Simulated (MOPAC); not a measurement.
## PbS: one setting at a time in MOPAC

Simulated with MOPAC 23.2.5. This is a test of settings. The cell began as a database structure and was relaxed with r2SCAN+rVV10 in plane waves (unnamed code). All runs are without spin polarisation.

The symmetry is C2/m (No. 12, monoclinic); conventional cell a = 5.929 Å, b = 5.929 Å, c = 22.259 Å, β = 95.4°, 97.39 Å³ an atom. Pb is surrounded by 5 S at 2.66–2.97 Å; S is surrounded by 5 Pb at 2.66–2.97 Å.

The base run uses PM7 on a cluster of 32 atoms.

```
PM7 1SCF GRADIENTS AUX(PRECISION=6) THREADS=1
crystal as a cluster of 2x2x1 conventional cells

Pb 2.361456 1 5.869520 1 20.726037 1
Pb 1.482306 1 5.869520 1 1.435240 1
S -0.603292 1 5.868850 1 20.939704 1
S 4.447053 1 5.868850 1 1.221573 1
Pb 5.326139 1 8.834204 1 20.726032 1
Pb 4.446989 1 8.834204 1 1.435235 1
S 2.361391 1 8.833534 1 20.939699 1
S 7.411737 1 8.833534 1 1.221567 1
Pb 2.361456 1 11.798888 1 20.726037 1
Pb 1.482306 1 11.798888 1 1.435240 1
S -0.603292 1 11.798218 1 20.939704 1
S 4.447053 1 11.798218 1 1.221573 1
Pb 5.326139 1 2.904836 1 20.726032 1
Pb 4.446989 1 2.904836 1 1.435235 1
S 2.361391 1 2.904166 1 20.939699 1
S 7.411737 1 2.904166 1 1.221567 1
Pb 8.290823 1 5.869520 1 20.726026 1
Pb 7.411673 1 5.869520 1 1.435230 1
S 5.326075 1 5.868850 1 20.939694 1
S 10.376420 1 5.868850 1 1.221562 1
Pb -0.603228 1 8.834204 1 20.726042 1
Pb 10.376356 1 8.834204 1 1.435225 1
S 8.290758 1 8.833534 1 20.939689 1
S 1.482370 1 8.833534 1 1.221578 1
Pb 8.290823 1 11.798888 1 20.726026 1
Pb 7.411673 1 11.798888 1 1.435230 1
S 5.326075 1 11.798218 1 20.939694 1
S 10.376420 1 11.798218 1 1.221562 1
Pb -0.603228 1 2.904836 1 20.726042 1
Pb 10.376356 1 2.904836 1 1.435225 1
S 8.290758 1 2.904166 1 20.939689 1
S 1.482370 1 2.904166 1 1.221578 1
Tv 11.858734 1 0.000000 1 -0.000021 1
Tv 0.000000 1 11.858736 1 0.000000 1
Tv -2.085606 1 0.000000 1 22.161288 1
```

Command: `mopac run.mop`. It took 3.7 s on 1 thread of Arm Neoverse N1 (shared host), peak memory 0.021 GiB.

It converged with a gap of 7.22 eV. MOPAC's gap is a Hartree-Fock orbital gap, usually far wider than a measured one, and its energy is the heat of formation.

Each further run moved one setting: method (Hamiltonian); cluster (size of the cluster in conventional cells). Changes are from the base run, which isn't itself converged in every setting; energies of another Hamiltonian, functional, basis or charge aren't compared.

```tsv
setting	how it ended	gap change (eV)	energy change (meV/atom)	time (s)
method = RM1	refused	–	–	0.09
method = PM6-D3H4	converged	-2.17	–	4
method = MNDO	converged	-0.13	–	0.92
method = PM3	converged	-1.94	–	1.1
method = PM8 (poor on purpose)	refused	–	–	0.08
cluster = 1x1x1 (poor on purpose)	converged	0.54	-699.5	0.48
cluster = 3x3x2	converged	0.17	-48.9	110
```

With method = RM1 nothing was computed: the Hamiltonian has no parameters for an element here. With method = PM8 nothing was computed: the Hamiltonian has no parameters for an element here.

The end of the log, shortened, for method = RM1:

```
    NO.       ATOM           X           Y           Z
  S: (RM1): G.B. ROCHA, R.O. FREIRE, A.M.SIMAS, J.J.P. STEWART, J. COMP. CHEM. 27, 1101 (2006)
 DATA ARE NOT AVAILABLE FOR ELEMENT NO. 82
          SOME ELEMENTS HAVE BEEN SPECIFIED FOR WHICH
          NO PARAMETERS ARE AVAILABLE.  CALCULATION STOPPED.
          Parameters for some elements are missing
           Empirical Formula: Pb16 S16  =    32 atoms
 *     Error and normal termination messages reported in this calculation     *
 * Parameters for some elements are missing                                   *
 * JOB ENDED NORMALLY                                                         *
 TOTAL JOB TIME:             0.01 SECONDS
 == MOPAC DONE ==
```

Spin-orbit coupling is left out, which matters wherever the heavy atoms make up the band edges.
